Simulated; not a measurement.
# ZrTaO3: what a guessed cell relaxes into

Where does this trial cell of ZrTaO3 go when cell and atoms are let free?

Method: DFT PBE, scalar-relativistic, plane waves, PAW.

### 1 The starting structure

Symmetry: Pm-3m, No. 221, cubic system. The conventional cell has a = 3.666 Å, b = 3.666 Å, c = 3.666 Å, α = 90.00°, β = 90.00°, γ = 90.00°. Around Zr (site symmetry m-3m) lie 6 O at 1.83 Å. Around Ta (site symmetry m-3m) lie 12 O at 2.59 Å. O (site symmetry 4/mmm) has 2 Zr at 1.83 Å and 4 Ta at 2.59 Å as nearest neighbours.

Coordinates:

```xyz
5
Lattice="3.6660 0.0000 0.0000 0.0000 3.6660 0.0000 0.0000 0.0000 3.6660" Properties=species:S:1:pos:R:3 pbc="T T T"
Zr    1.8330    1.8330    1.8330
Ta    0.0000    0.0000    0.0000
O     1.8330    1.8330    0.0000
O     1.8330    0.0000    1.8330
O     0.0000    1.8330    1.8330
```

A structure generator made this guess: species swapped into a database cell of RbBiO3 (Pm-3m, No. 221), with Ta on the Rb sites and Zr on the Bi sites. Lengths come from tabulated atomic sizes and are only a guess.

### 2 A first look at the guess

input.yaml

```yaml
crystal:
  lattice:
    - [3.66598305, 0.0, 0.0]
    - [0.0, 3.66598305, 0.0]
    - [0.0, 0.0, 3.66598305]
  atoms:
    - { symbol: Zr, position: [0.5, 0.5, 0.5] }
    - { symbol: Ta, position: [0.0, 0.0, 0.0] }
    - { symbol: O, position: [0.5, 0.5, 0.0] }
    - { symbol: O, position: [0.5, 0.0, 0.5] }
    - { symbol: O, position: [0.0, 0.5, 0.5] }
basis:
  ecutwfc: 420
kpoints:
  mp_grid: { grid: [6, 6, 6] }
hamiltonian:
  xc: pbe
scf:
  occupations: { method: gaussian, width: 0.1 }
  lower_state_search: "off"
output:
  forces: true
  stress: true
  eigenvalues: true
```

The run is started by

```
> dft run input.yaml --threads 1 --pin off --max-ram 2560MiB --backend cpu --events-out ev --progress --plain --runs-dir out
```

What it wrote, shortened:

```text
Warning: RAYON_NUM_THREADS=1 ignored (pool sized by the plan → 1); use --threads N
[...]
Pseudopotentials: kind: paw
Pseudopotential: Zr, paw, valence charge 12, recommended cutoff 420 eV (normal), Zr.paw
Pseudopotential: Ta, paw, valence charge 13, recommended cutoff 420 eV (normal), Ta.paw
Pseudopotential: O, paw, valence charge 6, recommended cutoff 420 eV (normal), O.paw
Functional definition: PBE
[...]
Crystal: 5 atoms, lattice volume = 49.269 Å³
Basis set: ecut = 420 eV, 949 PW (Γ), exchange–correlation on 50×50×50 points (8 copies of the dense FFT grid, shifted against one another)
Bands: 27, of which v1, the nominal top of the filled ones, is band 22 counted from 1 (21 counted from 0)
Symmetry: 48 space group operations
Space group: Pm-3m (ITA 221), of the structure as read, at distance tolerance 3.7e-5 Å
k-points: 20 of 216
[...]
SCF iter   1: F=—  HF=-15812.425058 eV  |F-HF|=—  |Δ(HF+E_count)|=         —  Δρ=9.18e-3  dr2=3.92e-2  ethr=1.77e-3  ⟨swp⟩=5.3  Hψ=2319  notcnv=0
[...]
SCF iter   6: F=-15812.417086 eV  HF=-15812.417086 eV  |F-HF|=1.21e-8  |Δ(HF+E_count)|=   3.62e-7  Δρ=1.30e-5  dr2=6.19e-8  ethr=2.33e-10  ⟨swp⟩=6.6  Hψ=2343  notcnv=0
[...]
SCF converged after 6 iterations
Free energy (F): -15812.417086 eV
[...]
E sigma→0 (E₀):  -15812.404038 eV
Entropy (-TS):   -0.026096 eV (-5.219 meV/atom)
Fermi energy:    19.500767 eV
[...]
--- Forces (eV/Å), atoms counted from 1 ---
  atom   1  Zr     0.00000000    -0.00000000     0.00000000
  atom   2  Ta    -0.00000000    -0.00000000    -0.00000000
  atom   3  O     -0.00000000    -0.00000000    -0.00000000
  atom   4  O      0.00000000    -0.00000000    -0.00000000
  atom   5  O      0.00000000    -0.00000000    -0.00000000
[...]
--- Stress (GPa, compression-positive) ---
      112.481180       0.000000      -0.000000
        0.000000     112.481180       0.000000
        0.000000      -0.000000     112.481180
  P = ⅓ Tr σ = 112.4812 GPa (1124.812 kbar)
--- Band table (eV; the first three rows and the last of 20) ---
  k-point 0: bands = ["-50.2148", "-28.9973", "-16.7257", "-16.7257", "-16.7257", "-8.0691", "-8.0691", "-8.0691", "-2.3391", "-2.1726", "-2.1726", "12.9086", "12.9086", "12.9086", "13.5274", "13.5274", "13.5274", "16.3637", "16.3637", "16.3637", "17.5224", "17.5224", "17.9212", [...]
[...]
```

Wall time 1.4 s (1 thread of AMD EPYC 7R43 (Zen 3), shared host); peak memory 0.38 GiB.

From the probe: pressure 112.5 GPa, largest force 0.00 eV/Å, gap on this mesh none (metal). A cheap, loose relaxation comes first.

### 3 Spin check on a coarse mesh

input.yaml, as its differences from that of step 2:

```diff
@@ -7,3 +7,3 @@
     - { symbol: Zr, position: [0.5, 0.5, 0.5] }
-    - { symbol: Ta, position: [0.0, 0.0, 0.0] }
+    - { symbol: Ta, position: [0.0, 0.0, 0.0], spin: 1.0 }
     - { symbol: O, position: [0.5, 0.5, 0.0] }
@@ -24 +24,4 @@
   eigenvalues: true
+  populations: true
+magnetization:
+  spin_polarized: true
```

The run is started by

```
> dft run input.yaml --threads 1 --pin off --max-ram 2560MiB --backend cpu --events-out ev --progress --plain --runs-dir out
```

What it wrote, shortened:

```text
[...]
SCF converged after 17 iterations
Magnetization: 2.1287 μB (22.5644 up, 20.4356 down)
Absolute magnetization: 2.1331 μB (∫|ρ↑−ρ↓|, with the PAW one-centre terms)
Spin contamination: 0.0156 ħ² per cell (⟨S²⟩ above its minimum at these occupations)
Per-site moments (μB) at R_I (Å): [(0.008917931555645272, 0.7561090040625), (1.2915331262390055, 1.0692996081776012), (0.020225072682791733, 0.7561090040625), (0.020225072682791393, 0.7561090040625), (0.020225072682791598, 0.7561090040625)]
Free energy (F): -15812.537278 eV
[...]
E sigma→0 (E₀):  -15812.532684 eV
Entropy (-TS):   -0.009188 eV (-1.838 meV/atom)
Fermi energy:    19.480299 eV
[...]
--- Forces (eV/Å), atoms counted from 1 ---
  atom   1  Zr     0.00000000     0.00000000     0.00000000
  atom   2  Ta    -0.00000000    -0.00000000     0.00000000
  atom   3  O     -0.00000000     0.00000000     0.00000000
  atom   4  O     -0.00000000    -0.00000000    -0.00000000
  atom   5  O      0.00000000    -0.00000000    -0.00000000
[...]
--- Stress (GPa, compression-positive) ---
      116.207528       0.000000       0.000000
        0.000000     116.207528       0.000000
        0.000000       0.000000     116.207528
  P = ⅓ Tr σ = 116.2075 GPa (1162.075 kbar)
--- Band table (eV; the first three rows and the last of 40) ---
  k-point 0 ↑: bands = ["-50.3588", "-29.0780", "-17.0267", "-17.0267", "-17.0267", "-8.1428", "-8.1428", "-8.1428", "-2.3710", "-2.1808", "-2.1808", "12.8742", "12.8742", "12.8742", "13.5191", "13.5191", "13.5191", "16.3443", "16.3443", "16.3443", "16.9658", "16.9658", "17.5577", [...]
--- Löwdin populations: 5 sites ---
  site symbol       q [e]    m [muB]
     0     Zr     11.1351     0.0510
     1     Ta     12.0311     1.9757
     2      O      6.5495     0.0263
     3      O      6.5495     0.0263
     4      O      6.5495     0.0263
  spilling = 0.004312 (of n_electrons = 43.000000)
```

It took 5 s on 1 thread of AMD EPYC 7R43 (Zen 3), shared host; peak memory 0.41 GiB.

By site:

```tsv
atom	moment in the atom's sphere (μB)	Löwdin electrons
Zr1	0.01	11.14
Ta2	1.29	12.03
O3	0.02	6.55
O4	0.02	6.55
O5	0.02	6.55
```

The Löwdin counts miss 0.19 of the 43 electrons, which the atomic orbitals do not span, so they are no charges.

The same cell is solved with trial moments on Ta. The largest site moment that stays is 1.29 μB and the cell's total 2.13 μB. The workflow keeps spin only above 0.25 μB on a site, so spin is kept from here on.

### 4 A loose first relaxation

input.yaml, as its differences from that of step 3:

```diff
@@ -27 +27,6 @@
   spin_polarized: true
+relax:
+  adjacent_minimum: "off"
+  f_tol: 0.04
+  max_steps: 70
+  cell: { stress_tol: 0.4 }
```

The run is started by

```
> dft run input.yaml --threads 1 --pin off --max-ram 2560MiB --backend cpu --events-out ev --progress --plain --runs-dir out
```

What it wrote:

```text
Warning: RAYON_NUM_THREADS=1 ignored (pool sized by the plan → 1); use --threads N
Engine: dft, x86_64-unknown-linux-gnu
[... 5 set-up lines as earlier in the session ...]
  parameter kappa = 0.804
  parameter beta = 0.06672455060314922
  exchange = pbe_x(kappa = kappa, mu = beta*pi^2/3)
  correlation = pbe_c(beta = beta)
Crystal: 5 atoms, lattice volume = 49.269 Å³
Basis set: ecut = 420 eV, 949 PW (Γ), exchange–correlation on 50×50×50 points (8 copies of the dense FFT grid, shifted against one another)
Bands: 27, of which v1, the nominal top of the filled ones, is band 22 counted from 1 (21 counted from 0)
[... 2 set-up lines as earlier in the session ...]
Magnetic group: BNS 221.92 (UNI 1594), of the structure as read, at distance tolerance 3.7e-5 Å
k-points: 20 of 216
Non-local potential: Zr, projectors of the file, l = 0: 3, l = 1: 2, l = 2: 2, l = 3: 2
Non-local potential: Ta, projectors of the file, l = 0: 3, l = 1: 2, l = 2: 2, l = 3: 1
Non-local potential: O, projectors of the file, l = 0: 2, l = 1: 2, l = 2: 1
PAW form: soft (Blöchl's): semilocal exchange-correlation on the pseudo side does not see the compensation charge
PAW one-centre angular grid: Zr, 590 points (default); XC on 64 Gauss nodes
PAW one-centre angular grid: Ta, 590 points (default); XC on 64 Gauss nodes
PAW one-centre angular grid: O, 110 points (default); XC on 64 Gauss nodes
Initial density: superposition of atomic densities (chi_scale 0.1, normalization cell, long waves kept (reshape's long-wave potential 0.00 eV rms))
Starting moments: Σ|m| = 1 μB on 1 of 5 sites
Initial wavefunctions: pseudopotential atomic-orbital guess
Functional: x = pbe(κ = 0.804, μ = 0.2195149727645171), c = pbe(β = 0.06672455060314922)
SCF iter   1: F=—  HF=-15813.370989 eV  |F-HF|=—  |Δ(HF+E_count)|=         —  Δρ=4.76e-2 (↑4.11e-2 ↓4.76e-2)  dr2=3.20e0  dr2_m=1.36e-1  M=0.741 μB ∫|m|=0.767 μB  β_m=0.30  ethr=3.10e-3  ⟨swp⟩=5.3  Hψ=4624  notcnv=0
preconditioner: auto → Kerker (q_TF=auto, 2.667 Å⁻¹)  [metal: Δε(μ)=0.016 eV  Ē_g=11.075 eV  σ=0.100 eV  W_gap=0.09  n_scr=18 (ndim 8)  ℏωp=27.5 eV  f_vac=0.000  D(μ)=4.47/eV (n_scr^D=56)]
spin=Collinear: Kerker preconditioning applied to the charge; magnetization (m = ρ↑ − ρ↓) channel mixes plain (no charge-response kernel on spin).
SCF iter   2: F=—  HF=-15812.937452 eV  |F-HF|=—  |Δ(HF+E_count)|=   4.34e-1  Δρ=3.52e-2 (↑2.94e-2 ↓3.52e-2)  dr2=1.59e0  dr2_m=6.59e-2  M=0.783 μB ∫|m|=0.797 μB  β_m=0.30  ethr=3.10e-3  ⟨swp⟩=1.9  Hψ=1479  notcnv=0  defer=21
SCF iter   3: F=—  HF=-15812.447907 eV  |F-HF|=—  |Δ(HF+E_count)|=   4.90e-1  Δρ=1.35e-2 (↑9.22e-3 ↓1.35e-2)  dr2=1.05e-1  dr2_m=2.93e-2  M=0.894 μB ∫|m|=0.894 μB  β_m=0.30  ethr=3.10e-3  ⟨swp⟩=2.1  Hψ=1839  notcnv=0  defer=21
SCF iter   4: F=—  HF=-15812.433346 eV  |F-HF|=—  |Δ(HF+E_count)|=   1.46e-2  Δρ=7.24e-3 (↑7.24e-3 ↓7.01e-3)  dr2=1.52e-2  dr2_m=1.48e-2  M=0.946 μB ∫|m|=0.946 μB  β_m=1.00  ethr=2.44e-4  ⟨swp⟩=2.3  Hψ=2296  notcnv=0  defer=21
SCF iter   5: F=—  HF=-15812.449712 eV  |F-HF|=—  |Δ(HF+E_count)|=   1.64e-2  Δρ=4.60e-3 (↑4.60e-3 ↓3.77e-3)  dr2=6.21e-3  dr2_m=5.10e-3  M=1.126 μB ∫|m|=1.126 μB  β_m=1.00  ethr=3.54e-5  ⟨swp⟩=2.0  Hψ=1836  notcnv=0  defer=21
SCF iter   6: F=—  HF=-15812.463360 eV  |F-HF|=—  |Δ(HF+E_count)|=   1.36e-2  Δρ=4.38e-3 (↑4.38e-3 ↓4.38e-3)  dr2=1.61e-4  dr2_m=8.58e-3  M=1.358 μB ∫|m|=1.358 μB  β_m=1.00  ethr=1.44e-5  ⟨swp⟩=2.0  Hψ=1813  notcnv=0  defer=22
SCF iter   7: F=—  HF=-15812.481869 eV  |F-HF|=—  |Δ(HF+E_count)|=   1.85e-2  Δρ=5.24e-3 (↑5.24e-3 ↓4.83e-3)  dr2=8.91e-4  dr2_m=1.12e-2  M=1.621 μB ∫|m|=1.622 μB  β_m=1.00  ethr=3.74e-7  ⟨swp⟩=2.8  Hψ=2161  notcnv=0  defer=22
SCF iter   8: F=—  HF=-15812.503961 eV  |F-HF|=—  |Δ(HF+E_count)|=   2.21e-2  Δρ=5.63e-3 (↑5.63e-3 ↓4.76e-3)  dr2=3.84e-3  dr2_m=1.08e-2  M=1.880 μB ∫|m|=1.880 μB  β_m=1.00  ethr=3.74e-7  ⟨swp⟩=2.9  Hψ=2234  notcnv=0  defer=22
SCF iter   9: F=—  HF=-15812.523736 eV  |F-HF|=—  |Δ(HF+E_count)|=   1.98e-2  Δρ=4.94e-3 (↑4.94e-3 ↓4.04e-3)  dr2=6.48e-3  dr2_m=6.06e-3  M=2.069 μB ∫|m|=2.070 μB  β_m=1.00  ethr=3.74e-7  ⟨swp⟩=2.7  Hψ=2241  notcnv=0  defer=20
SCF iter  10: F=—  HF=-15812.533411 eV  |F-HF|=—  |Δ(HF+E_count)|=   9.67e-3  Δρ=3.46e-3 (↑3.46e-3 ↓2.53e-3)  dr2=7.22e-3  dr2_m=8.99e-4  M=2.122 μB ∫|m|=2.125 μB  β_m=1.00  ethr=3.74e-7  ⟨swp⟩=2.5  Hψ=2083  notcnv=0  defer=20
SCF iter  11: F=—  HF=-15812.535737 eV  |F-HF|=—  |Δ(HF+E_count)|=   2.33e-3  Δρ=3.04e-3 (↑3.04e-3 ↓2.40e-3)  dr2=7.26e-3  dr2_m=1.53e-4  M=2.128 μB ∫|m|=2.132 μB  β_m=0.30  ethr=3.74e-7  ⟨swp⟩=2.0  Hψ=1961  notcnv=0  defer=20
Mixer restart at iter 11: flushing history
spin-set hold released at iteration 11 (site moments contracting): the magnetisation degrees of freedom join the quasi-Newton model from the next iteration; the mixer history was flushed
SCF iter  12: F=—  HF=-15812.536186 eV  |F-HF|=—  |Δ(HF+E_count)|=   4.49e-4  Δρ=2.26e-3 (↑2.26e-3 ↓1.81e-3)  dr2=4.10e-3  dr2_m=7.97e-5  M=2.128 μB ∫|m|=2.132 μB  β_m=0.65  ethr=3.74e-7  ⟨swp⟩=2.0  Hψ=1924  notcnv=0  defer=20
SCF iter  13: F=—  HF=-15812.536832 eV  |F-HF|=—  |Δ(HF+E_count)|=   6.46e-4  Δρ=3.09e-4 (↑2.44e-4 ↓3.09e-4)  dr2=1.08e-4  dr2_m=2.73e-6  M=2.129 μB ∫|m|=2.133 μB  β_m=0.76  ethr=3.74e-7  ⟨swp⟩=2.6  Hψ=2013  notcnv=0  defer=20
SCF iter  14: F=—  HF=-15812.536874 eV  |F-HF|=—  |Δ(HF+E_count)|=   4.16e-5  Δρ=1.27e-4 (↑1.23e-4 ↓1.27e-4)  dr2=2.23e-5  dr2_m=4.97e-7  M=2.129 μB ∫|m|=2.133 μB  β_m=0.83  ethr=2.51e-7  ⟨swp⟩=2.2  Hψ=1483  notcnv=0  defer=20
SCF iter  15: F=—  HF=-15812.537277 eV  |F-HF|=—  |Δ(HF+E_count)|=   4.04e-4  Δρ=3.94e-5 (↑3.94e-5 ↓3.00e-5)  dr2=1.42e-6  dr2_m=9.41e-8  M=2.129 μB ∫|m|=2.133 μB  β_m=0.91  ethr=5.19e-8  ⟨swp⟩=2.0  Hψ=1738  notcnv=0  defer=20
iter 16 did not close the SCF: its close was put off for a magnetic moment that had not settled (scf_convergence_deferred on its scf_iter line)
SCF iter  16: F=-15812.537278 eV  HF=-15812.537278 eV  |F-HF|=2.38e-8  |Δ(HF+E_count)|=   9.18e-7  Δρ=1.04e-5 (↑1.04e-5 ↓6.28e-6)  dr2=7.44e-8  dr2_m=8.53e-9  M=2.129 μB ∫|m|=2.133 μB  β_m=0.96  ethr=2.33e-10  ⟨swp⟩=5.0  Hψ=4751  notcnv=0
iter 17 did not close the SCF: its close was put off until two iterations running show no level that it waits for move by more than its bar (scf_convergence_deferred on its scf_iter line)
SCF iter  17: F=-15812.537278 eV  HF=-15812.537278 eV  |F-HF|=5.82e-10  |Δ(HF+E_count)|=   4.74e-8  Δρ=1.44e-6 (↑1.44e-6 ↓1.14e-6)  dr2=1.54e-9  dr2_m=1.74e-10  M=2.129 μB ∫|m|=2.133 μB  β_m=0.98  ethr=1.73e-10  ⟨swp⟩=1.9  Hψ=3687  notcnv=0
SCF iter  18: F=-15812.537278 eV  HF=-15812.537278 eV  |F-HF|=1.09e-11  |Δ(HF+E_count)|=  9.24e-10  Δρ=1.66e-7 (↑1.64e-7 ↓1.66e-7)  dr2=3.43e-11  dr2_m=8.32e-13  M=2.129 μB ∫|m|=2.133 μB  ethr=3.58e-12  ⟨swp⟩=1.0  Hψ=3213  notcnv=0
SCF 1 converged in 18 iterations: F = -15812.537278 eV  dr2 = 3.43e-11
relax step   1: F+E_penalty+E_count = -15812.53727828 eV  Δ(F+E_penalty+E_count) = +0.000e0 eV  max|allowed force component| = 1.325e-29 eV/Å  Δτ_max = 0.0000 Å  P = +116.208 GPa  Ω = 49.269 Å³  (18 SCF iters, dr2 threshold 1.00e-7 eV, accepted)
[... from here on, the SCF cycles and remarks between the steps are left out ...]
relax step   2: F+E_penalty+E_count = -15816.25852681 eV  Δ(F+E_penalty+E_count) = -3.721e0 eV  max|allowed force component| = 6.311e-30 eV/Å  Δτ_max = 0.0000 Å  P = +49.906 GPa  Ω = 56.831 Å³  energy of the carried Pulay correction = -3.685e-2 eV  (8 SCF iters, dr2 threshold 5.00e-7 eV, accepted)
relax step   3: F+E_penalty+E_count = -15817.55287481 eV  Δ(F+E_penalty+E_count) = -1.294e0 eV  max|allowed force component| = 8.283e-30 eV/Å  Δτ_max = 0.0000 Å  P = +10.784 GPa  Ω = 64.225 Å³  energy of the carried Pulay correction = -6.817e-2 eV  (9 SCF iters, dr2 threshold 5.00e-7 eV, accepted)
relax step   4: F+E_penalty+E_count = -15817.63476382 eV  Δ(F+E_penalty+E_count) = -8.189e-2 eV  max|allowed force component| = 8.099e-30 eV/Å  Δτ_max = 0.0000 Å  P = +1.676 GPa  Ω = 66.612 Å³  energy of the carried Pulay correction = -7.745e-2 eV  (6 SCF iters, dr2 threshold 5.00e-7 eV, accepted)
relax step   5: F+E_penalty+E_count = -15817.63539809 eV  Δ(F+E_penalty+E_count) = -6.343e-4 eV  max|allowed force component| = 3.334e-29 eV/Å  Δτ_max = 0.0000 Å  P = -0.038 GPa  Ω = 67.101 Å³  energy of the carried Pulay correction = -7.930e-2 eV  (5 SCF iters, dr2 threshold 5.00e-7 eV, accepted)
relax step   6: F+E_penalty+E_count = -15818.01796084 eV  Δ(F+E_penalty+E_count) = -3.826e-1 eV  max|allowed force component| = 3.045e-29 eV/Å  Δτ_max = 0.0000 Å  P = +6.423 GPa  Ω = 67.101 Å³  stress off target by 6.42e0 GPa  SCF on the basis re-selected at this cell (its energy is not comparable with the rows above)  (7 SCF iters)
relax step   7: F+E_penalty+E_count = -15818.05476547 eV  Δ(F+E_penalty+E_count) = -3.680e-2 eV  max|allowed force component| = 7.304e-30 eV/Å  Δτ_max = 0.0000 Å  P = +1.164 GPa  Ω = 69.023 Å³  energy of the carried Pulay correction = -7.962e-3 eV  (6 SCF iters, dr2 threshold 5.00e-7 eV, accepted)
relax step   8: F+E_penalty+E_count = -15818.05426494 eV  Δ(F+E_penalty+E_count) = +5.005e-4 eV  max|allowed force component| = 3.510e-30 eV/Å  Δτ_max = 0.0000 Å  P = +0.014 GPa  Ω = 69.482 Å³  energy of the carried Pulay correction = -1.014e-2 eV  (5 SCF iters, dr2 threshold 5.00e-7 eV, accepted)
relax step   9: F+E_penalty+E_count = -15818.06437745 eV  Δ(F+E_penalty+E_count) = -1.011e-2 eV  max|allowed force component| = 3.234e-30 eV/Å  Δτ_max = 0.0000 Å  P = +0.038 GPa  Ω = 69.482 Å³  stress off target by 3.76e-2 GPa  SCF on the basis re-selected at this cell (its energy is not comparable with the rows above)  (5 SCF iters)
basis re-selected at this cell: Δ(F+E_penalty+E_count) = -1.011e-2 eV, ΔP = +0.024 GPa vs the last step (what re-selecting the basis moved, of the pressure what is left beyond the Pulay correction that the steps carried, after the strain that the cell walked since its last selection, with what the two solves' SCF thresholds leave and, on support functions, any second-order correction that the steps lacked; it is no measure of the basis error at this ecutwfc). This SCF's stress stands 3.76e-2 GPa from its target on what of the cell is left free (relax.cell.stress_tol is 4.00e-1 GPa) and its largest allowed force component is 3.23e-30 eV/Å (relax.f_tol is 4.00e-2 eV/Å): within both
SCF converged after 5 iterations
Magnetization: 2.9556 μB (22.9778 up, 20.0222 down)
Absolute magnetization: 3.0426 μB (∫|ρ↑−ρ↓|, with the PAW one-centre terms)
Spin contamination: 0.0290 ħ² per cell (⟨S²⟩ above its minimum at these occupations)
Per-site moments (μB) at R_I (Å): [(0.02743656284558882, 0.8479122647594777), (2.0294325093989163, 1.1991290245253399), (-0.006786026196362611, 0.8479122647594777), (-0.006786026196362946, 0.8479122647594777), (-0.006786026196362764, 0.8479122647594777)]
Free energy (F): -15818.064377 eV
Harris-Foulkes:  -15818.064377 eV  (|F-HF|=2.29e-10)
Internal energy: -15818.047358 eV  (E = F + TS)
E sigma→0 (E₀):  -15818.055868 eV
Entropy (-TS):   -0.017019 eV (-3.404 meV/atom)
Fermi energy:    12.562211 eV
--- Per-component energies (eV) ---
  E_band       = -282.292862
  E_kinetic    = 1226.785199
  E_local      = -2339.104235  (includes V_loc(G=0)·N_el)
  E_nonlocal   = 232.304741
  E_hartree    = 785.337193
  E_xc         = -600.994905
  E_vxc        = -676.678712  (∫ρ·V_xc dr)
  E_paw        = -11821.861167  (= ΣΔE_a)
  E_vpaw       = -296.282497  (= ΣTr[D̂ρ^β])
  E_aug_tail   = 0.007491  (compensation charges beyond the density's cutoff)
  E_ewald      = -3300.521677
  E_smearing   = -0.017019  (= −TS)
  E_closure    = 0.000000  (closes the sum)
  Σ components = -15818.064377   (vs F -15818.064377, Δ=0.00e0)
--- Forces (eV/Å), atoms counted from 1 ---
  atom   1  Zr     0.00000000     0.00000000     0.00000000
  atom   2  Ta     0.00000000    -0.00000000     0.00000000
  atom   3  O      0.00000000    -0.00000000     0.00000000
  atom   4  O      0.00000000     0.00000000     0.00000000
  atom   5  O      0.00000000    -0.00000000     0.00000000
  max |Σ_I F_I| component: 1.75e-29 eV/Å
--- Stress (GPa, compression-positive) ---
        0.037615       0.000000       0.000000
       -0.000000       0.037615      -0.000000
        0.000000      -0.000000       0.037615
  P = ⅓ Tr σ = 0.0376 GPa (0.376 kbar)
--- Band table (eV; the first three rows and the last of 40) ---
  k-point 0 ↑: bands = ["-57.1931", "-36.8752", "-23.8158", "-23.8158", "-23.8158", "-15.1113", "-15.1113", "-15.1113", "-7.0654", "-6.5959", "-6.5959", "7.6032", "7.6032", "7.6032", "8.6709", "8.6709", "8.6709", "9.3656", "9.3656", "9.3656", "10.3734", "10.9862", "10.9862", "11.5307", "11.5307", "11.5307", "14.6597"]
[... 3 lines left out ...]
--- Relaxed structure (7 steps of the walk, 7 accepted, 2 SCFs on fresh bases) ---
  F+E_penalty+E_count = -15818.06437745 eV   max|allowed force component| = 3.234e-30 eV/Å   (the final SCF, on the basis selected at the relaxed cell)
  cell:  # Å, volume = 69.4818 Å³
    - [4.1110897685308005, -2.4214556696618683e-33, 6.419766481290785e-35]
    - [-2.4214556696618683e-33, 4.1110897685308005, 6.419766481290786e-35]
    - [6.419766481290785e-35, 6.419766481290786e-35, 4.1110897685308005]
  atoms:
    - { symbol: Zr, position: [0.5, 0.5, 0.5] }
    - { symbol: Ta, position: [-1.0671203729269539e-35, 3.2834473013388072e-37, 6.019653385820962e-37] }
    - { symbol: O, position: [0.5, 0.5, 4.651550343609937e-37] }
    - { symbol: O, position: [0.5, -2.68148196278622e-36, 0.5] }
    - { symbol: O, position: [9.987152208311129e-36, 0.5, 0.5] }
--- Löwdin populations: 5 sites ---
  site symbol       q [e]    m [muB]
     0     Zr     10.7729     0.1062
     1     Ta     11.9515     2.8366
     2      O      6.6951    -0.0052
     3      O      6.6951    -0.0052
     4      O      6.6951    -0.0052
  spilling = 0.004425 (of n_electrons = 43.000000)
```

It took 29 s on 1 thread of AMD EPYC 7R43 (Zen 3), shared host; peak memory 0.45 GiB.

Relaxation path:

| step | energy from step 1 (eV/cell) | largest force component (eV/Å) | pressure (GPa) | volume (Å³) |
| --- | --- | --- | --- | --- |
| 1 | 0.0000 | 0.0000 | 116.21 | 49.27 |
| 2 | -3.7212 | 0.0000 | 49.91 | 56.83 |
| 3 | -5.0156 | 0.0000 | 10.78 | 64.23 |
| 4 | -5.0975 | 0.0000 | 1.68 | 66.61 |
| 5 | -5.0981 | 0.0000 | -0.04 | 67.10 |
| 6 | -5.4807 | 0.0000 | 6.42 | 67.10 |
| 7 | -5.5175 | 0.0000 | 1.16 | 69.02 |
| 8 | -5.5170 | 0.0000 | 0.01 | 69.48 |
| 9 | -5.5271 | 0.0000 | 0.04 | 69.48 |

Step 1 is the start. Steps 6, 9 each repeat the geometry before them on a plane-wave basis chosen anew, so the energy can jump there without any move.

|  | before | after | change |
| --- | --- | --- | --- |
| a (Å) | 3.666 | 4.111 | +12.1 % |
| b (Å) | 3.666 | 4.111 | +12.1 % |
| c (Å) | 3.666 | 4.111 | +12.1 % |
| volume (Å³/atom) | 9.85 | 13.90 | +41.0 % |
| shortest distance (Å) | 1.833 | 2.056 | +12.1 % |
| space group (0.01 Å) | Pm-3m | Pm-3m | same |

The run keeps the 48 symmetry operations of the start, so it could not have lowered the symmetry.

By site:

```tsv
atom	moment in the atom's sphere (μB)	Löwdin electrons
Zr1	0.03	10.77
Ta2	2.03	11.95
O3	-0.01	6.70
O4	-0.01	6.70
O5	-0.01	6.70
```

The Löwdin counts miss 0.19 of the 43 electrons, which the atomic orbitals do not span, so they are no charges.

(Continued in part 2 of 2.)
